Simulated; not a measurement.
# GeH₅ (doublet): correlated methods under varied settings at distance Ge1–H5 along a hydrogen transfer = 1.760 Å

Aim: run GeH₅ (doublet) at one geometry under a spread of methods and options, and see what each costs and gives.

Program: an electronic-structure code, Gaussian basis. Level of theory: the settings change from run to run. These are calculated values, not measurements.

7 further runs of the same task are left out: 7 that didn't finish.

### 1 The system

The geometry derives from fragments relaxed apart (PBE0/def2-TZVP) and kept rigid, so it is no stationary point. A hydrogen atom is moved between rigid fragments. No spin-orbit coupling is included. The filled d shell of Ge may be among the frozen orbitals whatever the setting's name suggests; the logs give the count.

6 atoms, charge 0, spin multiplicity 2.

Atoms are counted from 1 here; the program's logs count them from 0.

Bond lengths: Ge1–H2 1.534 Å, Ge1–H3 1.534 Å, Ge1–H4 1.534 Å, Ge1–H5 1.760 Å, H5–H6 0.835 Å. Angles: H2–Ge1–H3 109.5°, H2–Ge1–H4 109.5°, H2–Ge1–H5 109.5°, H3–Ge1–H4 109.5°, H3–Ge1–H5 109.5°, H4–Ge1–H5 109.5°, Ge1–H5–H6 180.0°.

### 2 BCCD on ROHF/def2-SVP

The input, in.yaml:

```yaml
crystal:
  periodic: [false, false, false]
  atoms:
    - {symbol: Ge, position_ang: [-0.036600, 0.000000, 0.000000]}
    - {symbol: H, position_ang: [-0.548050, 1.446599, 0.000000]}
    - {symbol: H, position_ang: [-0.548049, -0.723300, 1.252791]}
    - {symbol: H, position_ang: [-0.548050, -0.723299, -1.252792]}
    - {symbol: H, position_ang: [1.723400, 0.000000, 0.000000]}
    - {symbol: H, position_ang: [2.558400, 0.000000, 0.000000]}
basis:
  gaussian: {orbitals: def2-SVP}
magnetization: {spin_polarized: false, initial_magnetization: 1}
correlation: {method: bccd, electrons: outside_noble_gas}
accuracy: high
scf: {lower_state_search: off}
```

The run is started by

```bash
> dft run in.yaml --threads 1 --pin off --events-out ev --progress --plain --max-ram 2393MiB
```

The program printed (excerpt; [...] marks lines left out):

```text
Functional definition: HF
  name "HF"
  cite "Fock, Z. Phys. 61, 126 (1930) doi:10.1007/BF01340294"
  parent pbe
[...]
1148 factors; integrals over basis functions are off by at most 4.5e-9 eV
[...]
mean field -56542.23587138 eV, -2077.8888425694 hartree, gradient 1.5e-8 eV, S^2 0.750000; 0 other end points of the search recorded, 0 dependent functions left out
14 core orbitals not correlated: weight in the atoms' cores, before any rotation towards them, 0.999 or more for the frozen orbitals, at most 0.000 for the correlated occupied ones
reference -56542.23587138 eV, -2077.8888425694 hartree; 5, 4 occupied and 38, 39 virtual orbitals, 1148 factors
second order -3.46842581 eV of doubles, -0.07823580 eV of singles
cycle   1  -4.21524374 eV  change   -6.7e-1 eV  update   5.8e-2
[...]
cycle  21  -4.44155019 eV  change   5.2e-11 eV  update  7.9e-10
Total energy: -56546.67742158 eV, -2078.0520665283 hartree
Checks for a lower state left out: stability, starts, cluster_reference, orbital_swaps, neighbouring_geometries, increment
```

Wall time 3.3 s (1 thread of Intel Xeon Platinum 8375C at 2.90GHz, shared host); peak memory 0.26 GiB.

From the report: correlation -4.4416 eV; largest double amplitude 0.04.

### 3 BCCD(T) on ROHF/cc-pVDZ

Edit in.yaml of step 2 so:

```diff
@@ -10,6 +10,5 @@
 basis:
-  gaussian: {orbitals: def2-SVP}
+  gaussian: {orbitals: cc-pVDZ}
 magnetization: {spin_polarized: false, initial_magnetization: 1}
-correlation: {method: bccd, electrons: outside_noble_gas}
-accuracy: high
+correlation: {method: bccd_t, electrons: outside_noble_gas}
 scf: {lower_state_search: off}
```

Same command.

The program printed (excerpt; [...] marks lines left out):

```text
Functional definition: HF
  name "HF"
  cite "Fock, Z. Phys. 61, 126 (1930) doi:10.1007/BF01340294"
  parent pbe
[...]
541 factors; integrals over basis functions are off by at most 9.3e-4 eV
[...]
mean field -56548.51266410 eV, -2078.1195104470 hartree, gradient 1.1e-6 eV, S^2 0.750000; 0 other end points of the search recorded, 0 dependent functions left out
14 core orbitals not correlated: weight in the atoms' cores, before any rotation towards them, 0.999 or more for the frozen orbitals, at most 0.000 for the correlated occupied ones
reference -56548.51266410 eV, -2078.1195104470 hartree; 5, 4 occupied and 33, 34 virtual orbitals, 541 factors
second order -3.46429115 eV of doubles, -0.07668066 eV of singles
cycle   1  -4.22652894 eV  change   -6.8e-1 eV  update   5.9e-2
[...]
cycle   9  -4.45769608 eV  change    1.1e-5 eV  update   6.0e-6
perturbative correction -0.07954912 eV, -0.0029233763 hartree
Total energy: -56553.04990930 eV, -2078.2862511327 hartree
Checks for a lower state left out: stability, starts, cluster_reference, orbital_swaps, neighbouring_geometries, increment
```

Run time: 1.5 s. Hardware: 1 thread of Intel Xeon Platinum 8375C at 2.90GHz, shared host.

From the report: correlation -4.5372 eV; largest double amplitude 0.04.

### 4 BCCD on UHF/6-31G

Edit in.yaml of step 3 so:

```diff
@@ -10,5 +10,6 @@
 basis:
-  gaussian: {orbitals: cc-pVDZ}
-magnetization: {spin_polarized: false, initial_magnetization: 1}
-correlation: {method: bccd_t, electrons: outside_noble_gas}
+  gaussian: {orbitals: 6-31G}
+magnetization: {spin_polarized: true, initial_magnetization: 1}
+correlation: {method: bccd, electrons: all}
+accuracy: high
 scf: {lower_state_search: off}
```

Same command.

The program printed (excerpt; [...] marks lines left out):

```text
Functional definition: HF
  name "HF"
  cite "Fock, Z. Phys. 61, 126 (1930) doi:10.1007/BF01340294"
  parent pbe
[...]
727 factors; integrals over basis functions are off by at most 4.4e-9 eV
[...]
mean field -56539.80018236 eV, -2077.7993326486 hartree, gradient 3.8e-8 eV, S^2 0.772183; 0 other end points of the search recorded, 0 dependent functions left out
reference -56539.80018236 eV, -2077.7993326486 hartree; 19, 18 occupied and 20, 21 virtual orbitals, 727 factors
second order -7.56436384 eV of doubles, -0.00000000 eV of singles
cycle   1  -7.29404813 eV  change    2.7e-1 eV  update   6.7e-2
[...]
cycle  21  -7.70260639 eV  change   6.3e-10 eV  update  8.3e-10
Total energy: -56547.50278875 eV, -2078.0823982124 hartree
Checks for a lower state left out: stability, starts, cluster_reference, orbital_swaps, neighbouring_geometries, increment
```

Run time: 4.4 s. Hardware: 1 thread of Intel Xeon Platinum 8375C at 2.90GHz, shared host.

From the report: ⟨S²⟩ of the determinant 0.772 (pure doublet: 0.75); correlation -7.7026 eV; largest double amplitude 0.05.

### 5 CCSDT(Q) on UHF/STO-3G

Edit in.yaml of step 4 so:

```diff
@@ -10,6 +10,5 @@
 basis:
-  gaussian: {orbitals: 6-31G}
+  gaussian: {orbitals: STO-3G}
 magnetization: {spin_polarized: true, initial_magnetization: 1}
-correlation: {method: bccd, electrons: all}
-accuracy: high
-scf: {lower_state_search: off}
+correlation: {method: ccsdt_q, electrons: valence}
+scf: {lower_state_search: light}
```

Launched as before.

The program printed (excerpt; [...] marks lines left out):

```text
Functional definition: HF
  name "HF"
  cite "Fock, Z. Phys. 61, 126 (1930) doi:10.1007/BF01340294"
  parent pbe
[...]
296 factors; integrals over basis functions are off by at most 3.7e-8 eV
[...]
mean field -55906.45915336 eV, -2054.5244791271 hartree, gradient 6.8e-7 eV, S^2 0.770018; 0 other end points of the search recorded, 0 dependent functions left out
9 core orbitals not correlated: weight in the atoms' cores, before any rotation towards them, 1.000 or more for the frozen orbitals, at most 0.000 for the correlated occupied ones
reference -55906.45915336 eV, -2054.5244791271 hartree; 10, 9 occupied and 4, 5 virtual orbitals, 296 factors
second order -1.26249034 eV of doubles, -0.00000000 eV of singles
cycle   1  -1.69256642 eV  change   -4.3e-1 eV  update   5.7e-2
[...]
cycle  13  -1.99547593 eV  change    6.6e-7 eV  update   2.0e-6
perturbative correction -0.00050450 eV, -0.0000185402 hartree
Total energy: -55908.45513380 eV, -2054.5978300552 hartree
```

It took 3.9 s on 1 thread of Intel Xeon Platinum 8375C at 2.90GHz, shared host.

From the report: ⟨S²⟩ of the determinant 0.770 (pure doublet: 0.75); correlation -1.9960 eV; T1 0.006; largest double amplitude 0.07.

### 6 All runs side by side

Where basis and cores are those of an earlier UCCSDT(Q)/cc-pVDZ run (-56553.0734 eV), and the state is the same kind, the miss against it is given.

```
                  level         correlated  functions  energy (eV)  from UCCSDT(Q) (meV)   time
  BCCD on ROHF/def2-SVP  outside noble gas         57  -56546.6774                        3.3 s
BCCD(T) on ROHF/cc-pVDZ  outside noble gas         52  -56553.0499                  23.5  1.5 s
      BCCD on UHF/6-31G                all         39  -56547.5028                        4.4 s
 CCSDT(Q) on UHF/STO-3G            valence         23  -55908.4551                        3.9 s
```

### 7 What came out

| quantity | value |
| --- | --- |
| runs | 4 |
| quickest | BCCD(T) on ROHF/cc-pVDZ, 1.5 s |
| slowest | BCCD on UHF/6-31G, 4.4 s |

In words: Total energies in different bases, with other cores or another treatment of relativity can't be set against each other. BCCD on UHF/6-31G took 3 times as long as BCCD(T) on ROHF/cc-pVDZ; the jobs differ in more than the method.
